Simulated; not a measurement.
# GaSb: Sn on a Ga site, part 2 of 3

What does Sn on a Ga site do to the electrons of GaSb (F-43m host)? The defect is relaxed in a supercell and its densities are compared with the perfect crystal's.

DFT PBE, scalar-relativistic, plane waves, PAW. Earlier steps stand in the parts before.

## 4. The neutral defect

The COD entry's cell or inner coordinates are ideal or old and differ from later refinements, so a difference from it is no clean test against experiment.

Contents of input.yaml:

```yaml
crystal:
  lattice:
    - [0.0, 9.177, 9.177]
    - [9.177, 0.0, 9.177]
    - [9.177, 9.177, 0.0]
  atoms:
    - { symbol: Sn, position: [-9.65497e-05, -0.0002143527, 0.0002267669], spin: 0.2 }
    - { symbol: Ga, position: [-0.0010777813, -0.0011187348, 0.3373916105] }
    - { symbol: Ga, position: [-0.0011945171, -0.0012062538, 0.6648300135] }
    - { symbol: Ga, position: [-0.0011493183, 0.3376239964, -0.0011710563] }
    - { symbol: Ga, position: [-0.0005281387, 0.3334505661, 0.3335531614] }
    - { symbol: Ga, position: [-0.0012082998, 0.3375493404, 0.6648558622] }
    - { symbol: Ga, position: [-0.0009785817, 0.6647228881, -0.0010674189] }
    - { symbol: Ga, position: [-0.0010393419, 0.6646419109, 0.3375881619] }
    - { symbol: Ga, position: [-0.0001450237, 0.66674736, 0.6667215249] }
    - { symbol: Ga, position: [0.3375414967, -0.0011388904, -0.0011531611] }
    - { symbol: Ga, position: [0.3335046343, -0.00059539, 0.333550203] }
    - { symbol: Ga, position: [0.3373277114, -0.0011418705, 0.6649566335] }
    - { symbol: Ga, position: [0.3335172626, 0.3335007648, -0.000564078] }
    - { symbol: Ga, position: [0.3335289023, 0.3335195215, 0.3335687192] }
    - { symbol: Ga, position: [0.3336329434, 0.3336100742, 0.6664029534] }
    - { symbol: Ga, position: [0.3379561863, 0.6645051278, -0.0012077643] }
    - { symbol: Ga, position: [0.333637541, 0.6663833606, 0.333586293] }
    - { symbol: Ga, position: [0.3336139034, 0.6663808076, 0.6664228485] }
    - { symbol: Ga, position: [0.664703477, -0.0012265639, -0.0010807297] }
    - { symbol: Ga, position: [0.664582413, -0.0013346997, 0.3380541329] }
    - { symbol: Ga, position: [0.6667480982, -0.0002031159, 0.6667804126] }
    - { symbol: Ga, position: [0.6648866404, 0.337100467, -0.0009352656] }
    - { symbol: Ga, position: [0.666450916, 0.3336098034, 0.3335645982] }
    - { symbol: Ga, position: [0.666459214, 0.3335768424, 0.6664185413] }
    - { symbol: Ga, position: [0.6668289279, 0.6666832581, -0.0002019424] }
    - { symbol: Ga, position: [0.666454515, 0.6664215493, 0.333553793] }
    - { symbol: Ga, position: [0.6667907748, 0.6666233457, 0.6668171142] }
    - { symbol: Sb, position: [0.0879426714, 0.0879672336, 0.087794239], spin: 0.2 }
    - { symbol: Sb, position: [0.0837941844, 0.0836945072, 0.4162835158] }
    - { symbol: Sb, position: [0.0877262889, 0.0878870261, 0.7364972109], spin: 0.2 }
    - { symbol: Sb, position: [0.0838074711, 0.4162020752, 0.0838524465] }
    - { symbol: Sb, position: [0.0838059587, 0.4161230596, 0.4163443349] }
    - { symbol: Sb, position: [0.0838249052, 0.4171175896, 0.7495777567] }
    - { symbol: Sb, position: [0.0883016039, 0.735990006, 0.0879895483], spin: 0.2 }
    - { symbol: Sb, position: [0.0838291143, 0.7495889603, 0.4170947374] }
    - { symbol: Sb, position: [0.0838145571, 0.7495250797, 0.7496645817] }
    - { symbol: Sb, position: [0.4162137087, 0.0837277679, 0.0838474869] }
    - { symbol: Sb, position: [0.4160741763, 0.0837348657, 0.4164566119] }
    - { symbol: Sb, position: [0.4171051733, 0.0837522712, 0.7496076939] }
    - { symbol: Sb, position: [0.4164168387, 0.4159815315, 0.0838585877] }
    - { symbol: Sb, position: [0.416778056, 0.4166820083, 0.4167814298] }
    - { symbol: Sb, position: [0.4167841107, 0.4166759229, 0.749882768] }
    - { symbol: Sb, position: [0.4172323228, 0.7495383993, 0.0838124236] }
    - { symbol: Sb, position: [0.4167698088, 0.7497649926, 0.4167846986] }
    - { symbol: Sb, position: [0.4171802036, 0.7495435736, 0.7495616667] }
    - { symbol: Sb, position: [0.7361317433, 0.0875132556, 0.0883886487], spin: 0.2 }
    - { symbol: Sb, position: [0.7496496357, 0.0837433913, 0.4171967652] }
    - { symbol: Sb, position: [0.7495707657, 0.0837234401, 0.7496778672] }
    - { symbol: Sb, position: [0.7496090665, 0.4170018899, 0.0838090869] }
    - { symbol: Sb, position: [0.7498642587, 0.4166968832, 0.4167801207] }
    - { symbol: Sb, position: [0.749569668, 0.4169449258, 0.7497882299] }
    - { symbol: Sb, position: [0.7497385089, 0.7494703143, 0.0837953945] }
    - { symbol: Sb, position: [0.7496806577, 0.7493845993, 0.4172373288] }
    - { symbol: Sb, position: [0.7500570209, 0.7499571399, 0.7500474177] }
magnetization:
  spin_polarized: true
basis:
  ecutwfc: 420
  fft_grid_basis: typed
kpoints:
  mp_grid: { grid: [1, 1, 1] }
hamiltonian:
  xc: pbe
  pseudopotentials: { kind: paw }
scf:
  occupations: { method: gaussian, width: 0.05 }
output:
  forces: true
  stress: false
  eigenvalues: true
  bader: true
  write_density: true
  volumetric_format: npy
  populations: true
```

Started as:

```bash
> dft run input.yaml --threads 8 --pin off --max-ram 16384MiB --backend cpu --events-out ev --progress --plain --runs-dir out
```

Output:

```text
Warning: RAYON_NUM_THREADS=8 ignored (pool sized by the plan → 8); use --threads N
[... 10 set-up lines as earlier in the session ...]
Crystal: 54 atoms, lattice volume = 1545.725 Å³
Basis set: ecut = 420 eV, 30395 PW (Γ), exchange–correlation on 180×180×180 points (8 copies of the dense FFT grid, shifted against one another)
Bands: 455, of which v1, the nominal top of the filled ones, is band 379 counted from 1 (378 counted from 0)
[... 2 set-up lines as earlier in the session ...]
Magnetic group: BNS 1.1 (UNI 1), of the structure as read, at distance tolerance 1.2e-4 Å
k-points: 1
[... 8 set-up lines as earlier in the session ...]
Starting moments: Σ|m| = 1 μB on 5 of 54 sites
[... 2 set-up lines as earlier in the session ...]
iter 1 solved again at ethr=1.87e-3 eV; its pass at ethr=3.10e-3 eV (dr2=1.42e1 eV) is discarded
SCF iter   1: F=—  HF=-279457.158905 eV  |F-HF|=—  |Δ(HF+E_count)|=         —  Δρ=1.55e-2 (↑1.53e-2 ↓1.55e-2)  dr2=1.42e1  dr2_m=1.48e-1  M=0.153 μB ∫|m|=0.171 μB  β_m=0.30  ethr=1.87e-3  ⟨swp⟩=2.0  Hψ=4352  notcnv=0
preconditioner: auto → Resta (q_TF=auto, 2.422 Å⁻¹)  ε∞=3.4  [insulator: Δε(μ)=0.486 eV  Ē_g=13.378 eV  σ=0.050 eV  W_gap=0.63  n_scr=338 (ndim 8)  ℏωp=20.6 eV  f_vac=0.006  D(μ)=39.20/eV (n_scr^D=258)  ε∞_Penn≈3.4]
spin=Collinear: Resta preconditioning applied to the charge; magnetization (m = ρ↑ − ρ↓) channel mixes plain (no charge-response kernel on spin).
SCF iter   2: F=—  HF=-279456.103387 eV  |F-HF|=—  |Δ(HF+E_count)|=    1.06e0  Δρ=1.17e-2 (↑1.16e-2 ↓1.17e-2)  dr2=7.98e0  dr2_m=7.35e-2  M=0.143 μB ∫|m|=0.155 μB  β_m=0.30  ethr=1.87e-3  ⟨swp⟩=3.0  Hψ=1001  notcnv=0
[... 6 lines left out ...]
spin-set hold released at iteration 7 (site moments contracting): the magnetisation degrees of freedom join the quasi-Newton model from the next iteration; the mixer history was flushed
[... 4 lines left out ...]
SCF iter  12: F=—  HF=-279455.417021 eV  |F-HF|=—  |Δ(HF+E_count)|=   7.29e-6  Δρ=2.18e-6 (↑1.86e-6 ↓2.18e-6)  dr2=5.11e-7  dr2_m=6.31e-9  M=0.001 μB ∫|m|=0.001 μB  β_m=0.79  ethr=4.94e-10  ⟨swp⟩=2.5  Hψ=1421  notcnv=0  defer=136
SCF iter  13: F=—  HF=-279455.417022 eV  |F-HF|=—  |Δ(HF+E_count)|=   3.09e-7  Δρ=8.56e-7 (↑8.56e-7 ↓8.42e-7)  dr2=8.43e-8  dr2_m=7.75e-10  M=0.000 μB ∫|m|=0.000 μB  β_m=0.67  ethr=1.32e-11  ⟨swp⟩=10.0  Hψ=4513  notcnv=0
SCF iter  14: F=-279455.417022 eV  HF=-279455.417022 eV  |F-HF|=5.82e-9  |Δ(HF+E_count)|=   2.28e-8  Δρ=3.56e-7 (↑2.95e-7 ↓3.56e-7)  dr2=7.52e-9  dr2_m=4.12e-10  M=0.000 μB ∫|m|=0.000 μB  ethr=1.11e-11  ⟨swp⟩=3.0  Hψ=2164  notcnv=0
SCF 1 converged in 14 iterations: F = -279455.417022 eV  dr2 = 7.52e-9
WARN: the starting moments were not kept: the SCF closed with an absolute magnetisation of 1.5e-4 μB, where they sum to 1 μB in size (5 sites). That is at most 0.1 of that sum. Measured as dr2_m measures the in/out step, that magnetisation stands 9.1e-11 eV from none, at or under the dr2_threshold of 1.0e-7 eV: it is no larger than a step whose dr2_m would equal this threshold. The system may hold no moment; this SCF shows only that its start led to no more than that. To try another start: raise the starting moments (crystal.atoms[].spin, magnetization.per_species, magnetization.initial_magnetization, or on a non-collinear deck that types none of these the spinor_matrix: blocks that start its atoms; where the total moment is fixed, keep their sum and leave initial_magnetization as it is; typed ones take the place of any that the run laid by itself, positive ones on a crystal's lanthanoids without a Hubbard term where scf.initial_density.shell_occupations: [] is typed) or, if the notice of its spin-set hold's release reads "site moments contracting" or "site moments show no strong build", lengthen the hold (scf.mixing.spin_hold: { on: { confirm: 4 } }). Each may lead to a state that holds a moment. A second SCF, from the converged charge density, with the starting moments and any scf.initial_density.shell_occupations laid on it anew, would have followed, and was not run: the deck does not ask for one (magnetization.retry_lost_moments is false, the default). To let it run, set magnetization.retry_lost_moments: true and run the deck again, where that key's refused combinations let it; where memory then withholds it, that run's warning says so.
SCF converged after 14 iterations
Magnetization: 0.0000 μB (378.5000 up, 378.5000 down)
Absolute magnetization: 0.0002 μB (∫|ρ↑−ρ↓|, with the PAW one-centre terms)
Spin contamination: 0.0000 ħ² per cell (⟨S²⟩ above its minimum at these occupations)
Per-site moments (μB) at R_I (Å): [(-1.3252855247442021e-6, 1.1527973931172601), (3.290631277016701e-7, 1.0867193732844087), (2.7527921409541505e-7, 1.0866037136063718), (3.133141229303847e-7, 1.0866625373103107), (-1.7971159021395852e-7, 1.0910681561555717), (2.7539112817835273e-7, 1.0864568731552884), (3.0533302557852955e-7, 1.0864779659159638), (3.234247890436611e-7, 1.0864740087043654), (-5.538295564014394e-7, 1.0911577393721792), (3.220042575115202e-7, 1.0865717958774708), (-1.802054278845788e-7, 1.0912081060054333), (2.837163870999565e-7, 1.086391974307492), (-1.773795742825671e-7, 1.0908301874642685), (-1.8361173601894012e-7, 1.091141343892842), (-3.6492443822234696e-7, 1.0911293606682295), (3.2129336641303986e-7, 1.086519620273995), (-3.5772312227467547e-7, 1.0914780826812887), (-3.5680800481089115e-7, 1.0912019359873362), (2.841148766844336e-7, 1.0863583310382994), (2.95316388849196e-7, 1.0864571066433435), (-5.493839064147615e-7, 1.090969058544403), (2.923103663572483e-7, 1.0862484062298057), (-3.5981759367837615e-7, 1.0913536772053132), (-3.569800815082911e-7, 1.091203182816093), (-5.606180585646328e-7, 1.0910266426113953), (-3.5639991248323837e-7, 1.091405317617371), (-5.439937927124005e-7, 1.0909518984204143), (-2.740921002405612e-6, 1.092366977399589), (9.190851574269927e-7, 1.0866037136063718), (-2.595747413425554e-6, 1.0923795157513703), (8.930409403487632e-7, 1.0864779659159638), (9.204945725103598e-7, 1.0864568731552884), (1.623455166330897e-6, 1.0896374268624425), (-2.718208938053045e-6, 1.0924121710895152), (1.6492522090565649e-6, 1.0898036952423604), (1.622458340684407e-6, 1.0896987999499228), (9.079880448263245e-7, 1.0863583310382994), (9.386267678218154e-7, 1.086391974307492), (1.6415461301346703e-6, 1.0895795197494036), (9.081262548173112e-7, 1.0862484062298057), (1.7081190957984835e-6, 1.0911293606682295), (1.6674924921627307e-6, 1.0908301874642685), (1.6406206105017413e-6, 1.0899382228501129), (1.7009204084975675e-6, 1.0912019359873362), (1.6347506096245622e-6, 1.0895664972184258), (-2.6359502223373846e-6, 1.0923853188150643), (1.649693318695882e-6, 1.0897103931266168), (1.6183026346094487e-6, 1.089567546207828), (1.6228559833849636e-6, 1.0896035963104287), (1.6802840471798798e-6, 1.0910681561555717), (1.6248011861480744e-6, 1.0895162177467088), (1.616212398368601e-6, 1.08976434529125), (1.647866245097434e-6, 1.0897531825967883), (1.9522329384809817e-6, 1.091693351109506)]
Free energy (F): -279455.417022 eV
Harris-Foulkes:  -279455.417022 eV  (|F-HF|=5.82e-9)
Internal energy: -279455.359785 eV  (E = F + TS)
E sigma→0 (E₀):  -279455.388403 eV
Entropy (-TS):   -0.057237 eV (-1.060 meV/atom)
Fermi energy:    7.923491 eV
--- Per-component energies (eV) ---
  E_band       = -6932.715002
  E_kinetic    = 8842.673493
  E_local      = -104654.249782  (includes V_loc(G=0)·N_el)
  E_nonlocal   = 20821.147255
  E_hartree    = 48374.568695
  E_xc         = -5918.781040
  E_vxc        = -4206.900764  (∫ρ·V_xc dr)
  E_paw        = -179428.433110  (= ΣΔE_a)
  E_vpaw       = -24484.509681  (= ΣTr[D̂ρ^β])
  E_aug_tail   = -0.002590  (compensation charges beyond the density's cutoff)
  E_ewald      = -67492.282705
  E_smearing   = -0.057237  (= −TS)
  E_closure    = -0.000000  (closes the sum)
  Σ components = -279455.417022   (vs F -279455.417022, Δ=0.00e0)
--- Forces (eV/Å), atoms counted from 1 ---
  atom   1  Sn     0.00040341     0.00190435     0.00078919
  atom   2  Ga     0.00295145     0.00334674    -0.01208016
  atom   3  Ga    -0.00132984    -0.00041912    -0.00935717
  atom   4  Ga     0.00025870    -0.01203010     0.00107534
  atom   5  Ga     0.00488398    -0.00086305    -0.00307119
  atom   6  Ga     0.01209350     0.00130847     0.00194151
  atom   7  Ga    -0.00187739    -0.01488393    -0.00187153
  atom   8  Ga     0.01441977     0.00208078     0.00050532
  atom   9  Ga     0.00209576    -0.00076618     0.00010920
  atom  10  Ga    -0.01460978     0.00245206     0.00107095
  atom  11  Ga    -0.00140707     0.00602992    -0.00271246
  atom  12  Ga    -0.00192643     0.01453398     0.00288247
  atom  13  Ga    -0.00168591     0.00160557     0.00252023
  atom  14  Ga     0.00154919     0.00477020     0.00040757
  atom  15  Ga    -0.00011831     0.00195193    -0.00605999
  atom  16  Ga     0.00331220     0.00032493     0.01348119
  atom  17  Ga     0.00131325    -0.00195648    -0.00042058
  atom  18  Ga     0.00453730     0.00209072     0.00046179
  atom  19  Ga    -0.01393140     0.00235085    -0.00177181
  atom  20  Ga    -0.00253183     0.01073003     0.00168406
  atom  21  Ga    -0.00044767     0.00175976    -0.00246048
  atom  22  Ga     0.00362134    -0.00006218     0.01820128
  atom  23  Ga    -0.00273826     0.00294516    -0.00196823
  atom  24  Ga     0.00078553     0.00531415    -0.00143053
  atom  25  Ga    -0.00009395     0.00281075     0.00061610
  atom  26  Ga     0.00137715     0.00335225     0.00131210
  atom  27  Ga     0.00061707     0.00245838    -0.00027575
  atom  28  Sb     0.01257128     0.01135214     0.00773040
  atom  29  Sb     0.00068927    -0.00115232     0.00745100
  atom  30  Sb    -0.01286946    -0.01230580     0.01024970
  atom  31  Sb    -0.00204884     0.00800239    -0.00076078
  atom  32  Sb    -0.00967608    -0.00058634    -0.00128896
  atom  33  Sb    -0.00149161    -0.00023313     0.00082635
  atom  34  Sb    -0.00857091     0.00837851    -0.01078827
  atom  35  Sb    -0.00286862     0.00125760    -0.00056161
  atom  36  Sb    -0.00295022     0.00066015    -0.00004762
  atom  37  Sb     0.00920232    -0.00269467    -0.00024238
  atom  38  Sb    -0.00028226    -0.00958537    -0.00030224
  atom  39  Sb     0.00050333    -0.00196481     0.00243568
  atom  40  Sb     0.00071929    -0.00338856    -0.01072992
  atom  41  Sb     0.00055210    -0.00046791     0.00344090
  atom  42  Sb    -0.00194948    -0.00323398     0.00310973
  atom  43  Sb    -0.00129655    -0.00157065    -0.00190535
  atom  44  Sb    -0.00234407    -0.00027947     0.00063610
  atom  45  Sb    -0.00192533    -0.00140580    -0.00235109
  atom  46  Sb     0.01036613    -0.00941312    -0.00819170
  atom  47  Sb     0.00144517    -0.00430517     0.00072877
  atom  48  Sb     0.00179320    -0.00391016     0.00107123
  atom  49  Sb     0.00026907    -0.00219320    -0.00138596
  atom  50  Sb     0.00049260    -0.00325685     0.00050441
  atom  51  Sb    -0.00059878    -0.00383987    -0.00121424
  atom  52  Sb     0.00042650    -0.00232042    -0.00175280
  atom  53  Sb    -0.00108988    -0.00326366    -0.00180444
  atom  54  Sb    -0.00058999    -0.00141955     0.00156476
  max |Σ_I F_I| component: 6.53e-8 eV/Å
--- Band table (eV) ---
[... 2 lines left out ...]
--- Löwdin populations: 54 sites ---
  site symbol       q [e]    m [muB]
     0     Sn     13.8652    -0.0000
     1     Ga     13.2641     0.0000
     2     Ga     13.2640     0.0000
     3     Ga     13.2640     0.0000
     4     Ga     13.2569    -0.0000
     5     Ga     13.2641     0.0000
     6     Ga     13.2642     0.0000
     7     Ga     13.2641     0.0000
     8     Ga     13.2508    -0.0000
     9     Ga     13.2641     0.0000
    10     Ga     13.2569    -0.0000
    11     Ga     13.2641     0.0000
    12     Ga     13.2569    -0.0000
    13     Ga     13.2569    -0.0000
    14     Ga     13.2545    -0.0000
    15     Ga     13.2640     0.0000
    16     Ga     13.2545    -0.0000
    17     Ga     13.2545    -0.0000
    18     Ga     13.2641     0.0000
    19     Ga     13.2639     0.0000
    20     Ga     13.2509    -0.0000
    21     Ga     13.2642     0.0000
    22     Ga     13.2545    -0.0000
    23     Ga     13.2545    -0.0000
    24     Ga     13.2508    -0.0000
    25     Ga     13.2545    -0.0000
    26     Ga     13.2509    -0.0000
    27     Sb     14.7521    -0.0000
    28     Sb     14.7075     0.0000
    29     Sb     14.7521    -0.0000
    30     Sb     14.7074     0.0000
    31     Sb     14.7074     0.0000
    32     Sb     14.7091     0.0000
    33     Sb     14.7521    -0.0000
    34     Sb     14.7092     0.0000
    35     Sb     14.7092     0.0000
    36     Sb     14.7074     0.0000
    37     Sb     14.7075     0.0000
    38     Sb     14.7092     0.0000
    39     Sb     14.7074     0.0000
    40     Sb     14.7072     0.0000
    41     Sb     14.7072     0.0000
    42     Sb     14.7092     0.0000
    43     Sb     14.7073     0.0000
    44     Sb     14.7092     0.0000
    45     Sb     14.7521    -0.0000
    46     Sb     14.7092     0.0000
    47     Sb     14.7091     0.0000
    48     Sb     14.7092     0.0000
    49     Sb     14.7073     0.0000
    50     Sb     14.7092     0.0000
    51     Sb     14.7092     0.0000
    52     Sb     14.7092     0.0000
    53     Sb     14.7124     0.0000
  spilling = 0.001457 (of n_electrons = 757.000000)
--- Bader charges: 54 sites ---
  site symbol  charge [e]  shift [e]    m [muB]
     0     Sn      0.3390     0.0001     0.0000
     1     Ga      0.3734     0.0008     0.0000
     2     Ga      0.3734     0.0008     0.0000
     3     Ga      0.3734     0.0008     0.0000
     4     Ga      0.3827     0.0008     0.0000
     5     Ga      0.3733     0.0008     0.0000
     6     Ga      0.3734     0.0008     0.0000
     7     Ga      0.3733     0.0008     0.0000
     8     Ga      0.3861     0.0008     0.0000
     9     Ga      0.3733     0.0008     0.0000
    10     Ga      0.3827     0.0008     0.0000
    11     Ga      0.3733     0.0008     0.0000
    12     Ga      0.3827     0.0008     0.0000
    13     Ga      0.3827     0.0008     0.0000
    14     Ga      0.3869     0.0008     0.0000
    15     Ga      0.3733     0.0008     0.0000
    16     Ga      0.3869     0.0008     0.0000
    17     Ga      0.3869     0.0008     0.0000
    18     Ga      0.3733     0.0008     0.0000
    19     Ga      0.3733     0.0008     0.0000
    20     Ga      0.3861     0.0008     0.0000
    21     Ga      0.3733     0.0008     0.0000
    22     Ga      0.3869     0.0008     0.0000
    23     Ga      0.3869     0.0008     0.0000
    24     Ga      0.3861     0.0008     0.0000
    25     Ga      0.3869     0.0008     0.0000
    26     Ga      0.3861     0.0008     0.0000
    27     Sb     -0.3511     0.0006     0.0000
    28     Sb     -0.3778     0.0008     0.0000
    29     Sb     -0.3510     0.0006     0.0000
    30     Sb     -0.3777     0.0008     0.0000
    31     Sb     -0.3777     0.0008     0.0000
    32     Sb     -0.3844     0.0008     0.0000
    33     Sb     -0.3510     0.0006     0.0000
    34     Sb     -0.3844     0.0008     0.0000
    35     Sb     -0.3844     0.0008     0.0000
    36     Sb     -0.3777     0.0008     0.0000
    37     Sb     -0.3778     0.0008     0.0000
    38     Sb     -0.3844     0.0008     0.0000
    39     Sb     -0.3776     0.0008     0.0000
    40     Sb     -0.3852     0.0008     0.0000
    41     Sb     -0.3852     0.0008     0.0000
    42     Sb     -0.3844     0.0008     0.0000
    43     Sb     -0.3853     0.0008     0.0000
    44     Sb     -0.3844     0.0008     0.0000
    45     Sb     -0.3509     0.0006     0.0000
    46     Sb     -0.3844     0.0008     0.0000
    47     Sb     -0.3843     0.0008     0.0000
    48     Sb     -0.3844     0.0008     0.0000
    49     Sb     -0.3853     0.0008     0.0000
    50     Sb     -0.3844     0.0008     0.0000
    51     Sb     -0.3845     0.0008     0.0000
    52     Sb     -0.3844     0.0008     0.0000
    53     Sb     -0.3917     0.0008     0.0000
  estimated error of the sums over rays = 5.2e-4 e
```

Wall time 73 s (8 threads of Intel Xeon 6975P-C (Granite Rapids), shared host); peak memory 4.1 GiB.

Density of the defect cell less that of the perfect one in a lattice plane of the grid's cell (edges 12.98 and 12.98 Å, at 0.999 of the third edge), which holds Sn and Ga.

Ten even steps from ' ' (-31.44 e/Å³) to '@' (4.89 e/Å³):
```
%%@@%%%%%%%%%%%%%%%%%%%%%%%%%%%%%%%%%%%%%%%%%%%%
%%%%%%%%%%%%%%%%%%%%%%%%%%%%%%%%%%%%%%%%%%%%%%%%
%%%%%%%%%%%%%%%%%%%%%%%%%%%%%%%%%%%%%%%%%%%%%%%%
%%%%%%%%%%%%%%%%%%%%%%%%%%%%%%%%%%%%%%%%%%%%%%%%
%%%%%%%%%%%%%%%%%%%%%%%%%%%%%%%%%%%%%%%%%%%%%%%%
%%%%%%%%%%%%%%%%%%%%%%%%%%%%%%%%%%%%%%%%%%%%%%%%
@@%%%%%%%%%%%%%%%%@@%%%%%%%%%%%%%%%%%%%%%%%%%%%%
%%%%%%%%%%%%%%%%%%%%%%%%%%%%%%%%%%%%%%%%%%%%%%%%
%%%%%%%%%%%%%%%%%%%%%%%%%%%%%%%%%%%%%%%%%%%%%%%%
%%%%%%%%%%%%%%%%%%%%%%%%%%%%%%%%%%%%%%%%%%%%%%%%
%%%%%%%%%%%%%%%%%%%%%%%%%%%%%%%%%%%%%%%%%%%%%%%%
%%%%%%%%%%%%%%%%%%%%%%%%%%%%%%%%%%%%%%%%%%%%%%%%
@@%%%%%%%%%%%%%%%%%%%%%%%%%%%%@@@@%%%%%%%%%%%%%%
%%%%%%%%%%%%%%%%%%%%%%%%%%%%%%%%%%%%%%%%%%%%%%%%
%%%%%%%%%%%%%%%%%%%%%%%%%%%%%%%%%%%%%%%%%%%%%%%%
%%%%%%%%%%%%%%%%%%%%%%%%%%%%%%%%%%%%%%%%%%%%%%%%
%%%%%%%%%%%%%%%%%%%%%%%%%%%%%%%%%%%%%%%%%%%%%%%%
%%%%%%%%%%%%%%%%%%%%%%%%%%%%%%%%%%%%%%%%%%%%%%%%
@@%%%%%%%%%%%%%%%%%%%%%%%%%%%%%%%%%%%%%%%%%%%%@@
  %%%%%%%%%%%%%%%%@@%%%%%%%%%%@@%%%%%%%%%%%%%%%%
```
Columns run along the first of these edges and rows up along the second, over one cell in 24 and 20 even steps from the bottom left corner. Atoms in the plane (fractional): Sn at (1.00, 0.00), Ga at (1.00, 0.34), Ga at (1.00, 0.66), Ga at (0.34, 1.00), Ga at (0.33, 0.33), Ga at (0.34, 0.66), Ga at (0.66, 1.00), Ga at (0.66, 0.34), Ga at (0.67, 0.67).

(Continued in part 3 of 3.)
